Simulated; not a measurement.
InSb3: the effect of target pressure

InSb3:

```
Sb In
1.0
     4.80637    0.00000    0.00000
     0.00000    4.80637    0.00000
     0.00000    0.00000    4.80637
Sb In
3 1
Cartesian
  2.4032 2.4032 0.0000
  0.0000 2.4032 2.4032
  2.4032 0.0000 2.4032
  0.0000 0.0000 0.0000
```

The cell comes from a database or a generator and needn't be the stable form of this composition.

Alike in all runs:

| Quantity | Value |
| --- | --- |
| Program | unnamed code |
| Task | relaxation of cell and atoms |
| Functional | r2SCAN |
| Potentials or basis | built-in PAW |
| Cutoff | 500 eV (not typed: the program's choice for these potentials) |
| k mesh | 6 × 6 × 6 |
| Occupations | fermi-dirac, width 0.05 eV |
| Spin | no spin polarisation |

Each run relaxes the cell or the atoms first.

```tsv
target pressure	relaxed volume (Å³/atom)
0 GPa	27.46
2 GPa	26.54
5 GPa	?
10 GPa	23.96
20 GPa	21.94
30 GPa	20.56
```

What does the run with target pressure 5 GPa give?

Relaxed volume 25.41 Å³/atom.

Worked out: In Murnaghan's law V^(-B') rises as a straight line in P. The other rows fit best with B' = 4.0, V0 = 27.46 Å³/atom and B0 = 55 GPa, which gives 25.41 Å³/atom at 5 GPa, against the run's 25.41.

Caveats: the plane-wave basis is chosen anew once the cell has moved, so the energies of steps on either side of that aren't comparable; the PAW data sets come from PBE, with cores solved anew for the run's functional, which leaves a small shift of forces and pressure; the volume moved by over 15 % (some runs).

Run times: 6 timed runs behind this (r2SCAN cell relaxation; inputs of 4 atoms) took 7.1 to 10 s of wall time each (median 10 s), on 2 threads of AMD EPYC 9R45 (Zen 5). Launch command: `dft run input.yaml --threads 2 --pin off --max-ram 5632MiB --backend cpu --events-out ev --progress --plain --runs-dir out`. The hosts were shared with other jobs. The program was a development build.
